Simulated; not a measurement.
# TiPO4 (Cmcm): energies of magnetic orders

Aim: compare the state of TiPO4 (Cmcm) with parallel moments with one other state at the same geometry.

Computed with an electronic-structure code (DFT PBE+U (U_eff = 3 eV on Ti 3d), scalar-relativistic, plane waves, PAW, unless a step's input says otherwise).

## (1) The structure to begin with

The structure is orthorhombic, space group Cmcm (No. 63). Conventional cell: a = 5.309 Å, b = 8.035 Å, c = 6.653 Å, α = 90.00°, β = 90.00°, γ = 90.00°. Around Ti (site symmetry 2/m) lie 6 O at 1.97 to 2.18 Å. Around P (site symmetry m2m) lie 4 O at 1.53 to 1.57 Å. Around O (site symmetry m) lie 1 P at 1.57 Å and 2 Ti at 2.18 Å. O (site symmetry m) is surrounded by 1 P at 1.53 Å and 1 Ti at 1.97 Å.

As a file:

```cif
data_structure
_symmetry_space_group_name_H-M 'P 1'
_symmetry_Int_Tables_number 1
_cell_length_a 4.8154
_cell_length_b 4.8154
_cell_length_c 6.6529
_cell_angle_alpha 90.000
_cell_angle_beta 90.000
_cell_angle_gamma 113.096
_cell_volume 141.90
loop_
_atom_site_label
_atom_site_type_symbol
_atom_site_fract_x
_atom_site_fract_y
_atom_site_fract_z
_atom_site_occupancy
Ti1 Ti 0.00000 0.00000 0.00000 1
Ti2 Ti 0.00000 0.00000 0.50000 1
P1 P 0.65320 0.34680 0.25000 1
P2 P 0.34680 0.65320 0.75000 1
O1 O 0.78531 0.70176 0.25000 1
O2 O 0.21469 0.29824 0.75000 1
O3 O 0.70176 0.78531 0.75000 1
O4 O 0.29824 0.21469 0.25000 1
O5 O 0.76014 0.23986 0.05893 1
O6 O 0.23986 0.76014 0.55893 1
O7 O 0.23986 0.76014 0.94107 1
O8 O 0.76014 0.23986 0.44107 1
```

This cell comes from an earlier session at PBE+U (U_eff = 3 eV on Ti 3d): 11.825 Å³/atom at 0.02 GPa, on a 4×4×4 mesh.

## (2) Coarse mesh, to find the state of the open shells

The input, input.yaml:

```yaml
crystal:
  lattice:
    - [2.654405276, -4.0176905251, 0.0]
    - [2.654405276, 4.0176905251, 0.0]
    - [0.0, 0.0, 6.6529362421]
  atoms:
    - { symbol: Ti, position: [0.0, 0.0, 0.0], spin: 1.0 }
    - { symbol: Ti, position: [0.0, 0.0, 0.5], spin: -1.0 }
    - { symbol: P, position: [0.6532023851, 0.3467976149, 0.25] }
    - { symbol: P, position: [0.3467976149, 0.6532023851, 0.75] }
    - { symbol: O, position: [0.7853136603, 0.701761617, 0.25] }
    - { symbol: O, position: [0.2146863397, 0.298238383, 0.75] }
    - { symbol: O, position: [0.701761617, 0.7853136603, 0.75] }
    - { symbol: O, position: [0.298238383, 0.2146863397, 0.25] }
    - { symbol: O, position: [0.7601392601, 0.2398607399, 0.0589331248] }
    - { symbol: O, position: [0.2398607399, 0.7601392601, 0.5589331248] }
    - { symbol: O, position: [0.2398607399, 0.7601392601, 0.9410668752] }
    - { symbol: O, position: [0.7601392601, 0.2398607399, 0.4410668752] }
basis:
  ecutwfc: 420
  ecutrho_ratio: 4
kpoints:
  mp_grid: { grid: [3, 3, 2] }
hamiltonian:
  xc: pbe
  hubbard: { sites: [{ species: Ti, l: d, u_eff: 3.0 }] }
scf:
  occupations: { method: gaussian, width: 0.05 }
output:
  forces: true
  stress: true
  eigenvalues: true
  populations: true
  hubbard: { sites: [{ species: Ti, l: d }] }
magnetization:
  spin_polarized: true
```

Launch:

```
$ dft run input.yaml --threads 8 --pin off --max-ram 22528MiB --backend cpu --events-out ev --progress --plain --runs-dir out
```

The program printed:

```text
Warning: RAYON_NUM_THREADS=8 ignored (pool sized by the plan → 8); use --threads N
Ti: projections on atomic orbitals take those of the free atom [Ne] 3s2 3p6 3d2 4s2, of charge +0.00 (hamiltonian.pseudopotentials.projection_atoms); the dataset's partial waves leave at most 4.1e-7 of an orbital's norm unspanned inside its sphere
P: projections on atomic orbitals take those of the free atom [Ne] 3s2 3p3, of charge +0.00 (hamiltonian.pseudopotentials.projection_atoms); the dataset's partial waves leave at most 1.0e-7 of an orbital's norm unspanned inside its sphere
O: projections on atomic orbitals take those of the free atom [He] 2s2 2p4, of charge +0.00 (hamiltonian.pseudopotentials.projection_atoms); the dataset's partial waves leave at most 1.9e-8 of an orbital's norm unspanned inside its sphere
Engine: dft, x86_64-unknown-linux-gnu
Pseudopotentials: kind: paw
Pseudopotential: Ti, paw, valence charge 12, recommended cutoff 420 eV (normal), Ti.paw
Pseudopotential: P, paw, valence charge 5, recommended cutoff 420 eV (normal), P.paw
Pseudopotential: O, paw, valence charge 6, recommended cutoff 420 eV (normal), O.paw
Functional definition: PBE
  parameter kappa = 0.804
  parameter beta = 0.06672455060314922
  exchange = pbe_x(kappa = kappa, mu = beta*pi^2/3)
  correlation = pbe_c(beta = beta)
Crystal: 12 atoms, lattice volume = 141.902 Å³
Basis set: ecut = 420 eV, 2759 PW (Γ), exchange–correlation on 72×72×90 points (8 copies of the dense FFT grid, shifted against one another)
Bands: 54, of which v1, the nominal top of the filled ones, is band 41 counted from 1 (40 counted from 0)
Symmetry: 4 space group operations
Space group: C2/m (ITA 12), of the structure as read, at distance tolerance 5.2e-5 Å
Magnetic group: BNS 63.463 (UNI 561), of the structure as read, at distance tolerance 5.2e-5 Å
k-points: 8 of 18
Non-local potential: Ti, projectors of the file, l = 0: 3, l = 1: 2, l = 2: 3, l = 3: 1
Non-local potential: P, projectors of the file, l = 0: 2, l = 1: 2, l = 2: 2
Non-local potential: O, projectors of the file, l = 0: 2, l = 1: 2, l = 2: 1
PAW form: soft (Blöchl's): semilocal exchange-correlation on the pseudo side does not see the compensation charge
PAW one-centre angular grid: Ti, 590 points (default); XC on 64 Gauss nodes
PAW one-centre angular grid: P, 110 points (default); XC on 64 Gauss nodes
PAW one-centre angular grid: O, 110 points (default); XC on 64 Gauss nodes
Initial density: superposition of atomic densities (chi_scale 0.1, normalization cell, long waves kept (reshape's long-wave potential 0.03 eV rms))
Starting moments: Σ|m| = 2 μB on 2 of 12 sites
Starting magnetic order: altermagnet, d-wave, planar spin-momentum locking; spin-degenerate planes through Γ normal to [0 0 1], [1 -1 0] of the run's lattice
Initial wavefunctions: pseudopotential atomic-orbital guess
Functional: x = pbe(κ = 0.804, μ = 0.2195149727645171), c = pbe(β = 0.06672455060314922)
SCF iter   1: F=—  HF=-11059.528627 eV  |F-HF|=—  |Δ(HF+E_count)|=         —  Δρ=5.37e-2 (↑5.37e-2 ↓5.37e-2)  dr2=1.81e1  dr2_m=4.26e-1  M=-0.000 μB ∫|m|=2.542 μB  β_m=1.00  ethr=3.10e-3  ⟨swp⟩=7.4  Hψ=3925  notcnv=0  defer=6
preconditioner: auto → Resta (q_TF=auto, 2.490 Å⁻¹)  ε∞=5.4  [insulator: Δε(μ)=0.175 eV  Ē_g=12.094 eV  σ=0.050 eV  W_gap=0.99  n_scr=36 (ndim 8)  ℏωp=25.3 eV  f_vac=0.028  D(μ)=0.36/eV (n_scr^D=0)  ε∞_Penn≈5.4]
spin=Collinear: Resta preconditioning applied to the charge; magnetization (m = ρ↑ − ρ↓) channel mixes plain (no charge-response kernel on spin).
SCF iter   2: F=—  HF=-11057.310407 eV  |F-HF|=—  |Δ(HF+E_count)|=    2.22e0  Δρ=3.15e-2 (↑3.15e-2 ↓3.15e-2)  dr2=6.33e0  dr2_m=3.05e-2  M=0.000 μB ∫|m|=2.450 μB  β_m=1.00  ethr=3.10e-3  ⟨swp⟩=3.0  Hψ=1865  notcnv=0  defer=62
SCF iter   3: F=—  HF=-11056.390810 eV  |F-HF|=—  |Δ(HF+E_count)|=   9.20e-1  Δρ=1.38e-2 (↑1.38e-2 ↓1.38e-2)  dr2=5.25e-1  dr2_m=8.95e-3  M=0.000 μB ∫|m|=2.307 μB  β_m=0.30  ethr=3.10e-3  ⟨swp⟩=4.2  Hψ=1692  notcnv=0  defer=62
SCF iter   4: F=—  HF=-11056.671843 eV  |F-HF|=—  |Δ(HF+E_count)|=   2.81e-1  Δρ=5.70e-3 (↑5.70e-3 ↓5.70e-3)  dr2=1.12e-1  dr2_m=7.04e-3  M=0.000 μB ∫|m|=2.255 μB  β_m=0.30  ethr=6.40e-4  ⟨swp⟩=3.0  Hψ=1237  notcnv=0  defer=72
SCF iter   5: F=—  HF=-11056.836963 eV  |F-HF|=—  |Δ(HF+E_count)|=   1.65e-1  Δρ=2.87e-3 (↑2.87e-3 ↓2.87e-3)  dr2=3.35e-2  dr2_m=4.17e-3  M=0.000 μB ∫|m|=2.231 μB  β_m=0.30  ethr=1.36e-4  ⟨swp⟩=2.8  Hψ=1638  notcnv=0  defer=72
SCF iter   6: F=—  HF=-11056.925479 eV  |F-HF|=—  |Δ(HF+E_count)|=   8.85e-2  Δρ=2.09e-3 (↑2.09e-3 ↓2.09e-3)  dr2=1.21e-2  dr2_m=2.27e-3  M=0.000 μB ∫|m|=2.222 μB  β_m=1.00  ethr=4.08e-5  ⟨swp⟩=2.1  Hψ=1555  notcnv=0  defer=72
SCF iter   7: F=—  HF=-11056.965157 eV  |F-HF|=—  |Δ(HF+E_count)|=   3.97e-2  Δρ=7.35e-4 (↑7.35e-4 ↓7.33e-4)  dr2=1.92e-3  dr2_m=1.72e-4  M=0.000 μB ∫|m|=2.197 μB  β_m=0.30  ethr=1.47e-5  ⟨swp⟩=2.0  Hψ=1342  notcnv=0  defer=72
SCF iter   8: F=—  HF=-11056.987258 eV  |F-HF|=—  |Δ(HF+E_count)|=   2.21e-2  Δρ=5.22e-4 (↑5.22e-4 ↓5.22e-4)  dr2=3.29e-4  dr2_m=2.39e-4  M=0.000 μB ∫|m|=2.186 μB  β_m=0.30  ethr=2.34e-6  ⟨swp⟩=2.0  Hψ=1584  notcnv=0  defer=72
Mixer restart at iter 8: flushing history
spin-set hold released at iteration 8 (site moments contracting): the magnetisation degrees of freedom join the quasi-Newton model from the next iteration; the mixer history was flushed
SCF iter   9: F=—  HF=-11056.998312 eV  |F-HF|=—  |Δ(HF+E_count)|=   1.11e-2  Δρ=5.34e-4 (↑5.34e-4 ↓5.33e-4)  dr2=2.50e-4  dr2_m=2.56e-4  M=0.000 μB ∫|m|=2.178 μB  β_m=0.65  ethr=4.01e-7  ⟨swp⟩=2.1  Hψ=1621  notcnv=0  defer=72
[... 7 lines left out ...]
SCF iter  17: F=-11057.015880 eV  HF=-11057.015880 eV  |F-HF|=1.75e-8  |Δ(HF+E_count)|=   2.42e-8  Δρ=2.80e-6 (↑2.71e-6 ↓2.80e-6)  dr2=3.28e-8  dr2_m=4.91e-10  M=0.000 μB ∫|m|=2.153 μB  ethr=1.22e-10  ⟨swp⟩=17.4  Hψ=4423  notcnv=0
SCF 1 converged in 17 iterations: F = -11057.015880 eV  dr2 = 3.28e-8
[... 1 line left out ...]
Starting moments: Σ|m| = 2 μB on 2 of 12 sites; this step starts from the density that it was given
[... 4 lines left out ...]
spin=Collinear: Resta preconditioning applied to the charge; magnetization (m = ρ↑ − ρ↓) channel mixes plain (no charge-response kernel on spin).
[... 2 lines left out ...]
an SCF along what the orbitals of the run's state read of its open shells (or to have them read: on a GPU, or by another smearing), with the run's symmetry operations kept, reached no lower state that the run goes on to. This is no proof of a minimum
Symmetry: 2 space group operations
k-points: 10 of 18
[... 2 lines left out ...]
spin=Collinear: Resta preconditioning applied to the charge; magnetization (m = ρ↑ − ρ↓) channel mixes plain (no charge-response kernel on spin).
[... 3 lines left out ...]
an SCF along what the orbitals of the run's state read of its open shells (or to have them read: on a GPU, or by another smearing), with 2 of the crystal's symmetry operations given up (10 k-points in place of 8), reached no lower state that the run goes on to. This is no proof of a minimum
SCF converged after 17 iterations
Magnetization: 0.0000 μB (41.0000 up, 41.0000 down)
Absolute magnetization: 2.1285 μB (∫|ρ↑−ρ↓|, with the PAW one-centre terms)
Spin contamination: 0.9938 ħ² per cell (⟨S²⟩ above its minimum at these occupations)
Per-site moments (μB) at R_I (Å): [(0.7019576829159367, 0.8113246839742133), (-0.7019572271996402, 0.8113246839742133), (8.580100067357713e-9, 0.6329148848910933), (8.580100023299441e-9, 0.632914884891093), (-3.5318702791689685e-8, 0.6487191023044685), (-3.5318702774127125e-8, 0.6487191023044684), (-3.531870264770527e-8, 0.6487191023044685), (-3.531870278492335e-8, 0.6487191023044684), (-0.008238869955776964, 0.6329148848910933), (0.00823884766818898, 0.632914884891093), (-0.008238869955776862, 0.6329148848910933), (0.008238847668188979, 0.6329148848910933)]
Free energy (F): -11057.015880 eV
Harris-Foulkes:  -11057.015880 eV  (|F-HF|=1.75e-8)
Internal energy: -11057.015880 eV  (E = F + TS)
E sigma→0 (E₀):  -11057.015880 eV
Fermi energy:    7.973323 eV
--- Per-component energies (eV) ---
  E_band       = -603.965531
  E_kinetic    = 2112.316339
  E_local      = -5623.082115  (includes V_loc(G=0)·N_el)
  E_nonlocal   = 458.354649
  E_hartree    = 2107.613189
  E_xc         = -912.839337
  E_vxc        = -1124.498773  (∫ρ·V_xc dr)
  E_hubbard    = 3.030432  (on-site DFT+U / exact-exchange correction)
  E_vhub       = -0.464545  (the Hubbard potential's part of the band-sum identity)
  E_paw        = -4499.371693  (= ΣΔE_a)
  E_vpaw       = -641.836611  (= ΣTr[D̂ρ^β])
  E_aug_tail   = 0.020370  (compensation charges beyond the density's cutoff)
  E_ewald      = -4703.057715
  E_smearing   = -0.000000  (= −TS)
  E_closure    = -0.000000  (closes the sum)
  Σ components = -11057.015880   (vs F -11057.015880, Δ=0.00e0)
--- Forces (eV/Å), atoms counted from 1 ---
  atom   1  Ti     0.00000000     0.00000000     0.00000000
  atom   2  Ti     0.00000000     0.00000000     0.00000000
  atom   3  P      0.00000000    -0.01597139     0.00000753
  atom   4  P      0.00000000     0.01597139    -0.00000753
  atom   5  O     -0.03582679    -0.00420376    -0.00000048
  atom   6  O      0.03582679     0.00420376     0.00000048
  atom   7  O     -0.03582679     0.00420376     0.00000048
  atom   8  O      0.03582679    -0.00420376    -0.00000048
  atom   9  O      0.00000000     0.01259629    -0.00976320
  atom  10  O      0.00000000    -0.01260770    -0.00974605
  atom  11  O      0.00000000    -0.01259629     0.00976320
  atom  12  O      0.00000000     0.01260770     0.00974605
  max |Σ_I F_I| component: 1.39e-17 eV/Å
--- Stress (GPa, compression-positive) ---
        0.310948       0.000000       0.000000
        0.000000       0.075722       0.000041
        0.000000       0.000039      -0.663505
  P = ⅓ Tr σ = -0.0923 GPa (-0.923 kbar)
--- Band table (eV; the first three rows and the last of 16) ---
[... 4 lines left out ...]
Occupation matrices written to <dir>
--- Löwdin populations: 12 sites ---
  site symbol       q [e]    m [muB]
     0     Ti     10.5486     1.0079
     1     Ti     10.5486    -1.0079
     2      P      2.8402     0.0000
     3      P      2.8402     0.0000
     4      O      6.8003    -0.0000
     5      O      6.8003    -0.0000
     6      O      6.8003    -0.0000
     7      O      6.8003    -0.0000
     8      O      6.7805    -0.0119
     9      O      6.7805     0.0119
    10      O      6.7805    -0.0119
    11      O      6.7805     0.0119
  spilling = 0.010966 (of n_electrons = 82.000000)
--- Occupation matrices: 2 shells (run DFT+U table (all-electron-ortho-atomic); ε = 3.28e-3) ---
  Ti0 d_3D: site group C2h (2/m)
  Ti0 d_3D up     Tr n = 1.5880  λ = 0.095 0.110 0.163 0.232 0.988  [yz 0.77 Ag(1.00) | xy 0.89 Bg(1.00) | xz 0.89 Bg(1.00) | x2-y2 0.55 Ag(1.00) | z2 0.73 Ag(1.00)]
  Ti0 d_3D dn     Tr n = 0.5872  λ = 0.038 0.085 0.095 0.153 0.215  [z2 0.75 Ag(1.00) | yz 0.77 Ag(1.00) | xy 0.92 Bg(1.00) | xz 0.92 Bg(1.00) | x2-y2 0.57 Ag(1.00)]
  Ti1 d_3D: site group C2h (2/m)
  Ti1 d_3D up     Tr n = 0.5872  λ = 0.038 0.085 0.095 0.153 0.215  [z2 0.75 Ag(1.00) | yz 0.77 Ag(1.00) | xy 0.92 Bg(1.00) | xz 0.92 Bg(1.00) | x2-y2 0.57 Ag(1.00)]
  Ti1 d_3D dn     Tr n = 1.5880  λ = 0.095 0.110 0.163 0.232 0.988  [yz 0.77 Ag(1.00) | xy 0.89 Bg(1.00) | xz 0.89 Bg(1.00) | x2-y2 0.55 Ag(1.00) | z2 0.73 Ag(1.00)]
  Tr n, λ and their labels are of the run-group-symmetrised matrices; stabiliser: 8 of 16 elements of G0×{1,Θ} (closed), max defect 1.1e-5 at τ = 7.0e-4
```

Run time: 10 s. Hardware: 8 threads of Intel Xeon Platinum 8375C at 2.90GHz (Ice Lake), shared host; peak memory 1 GiB.

In short: volume 11.825 Å³/atom, pressure -0.09 GPa, mesh gap 2.82 eV, moments in the atoms' spheres Ti 0.70, -0.70 μB.

[end of part 1 of 3]
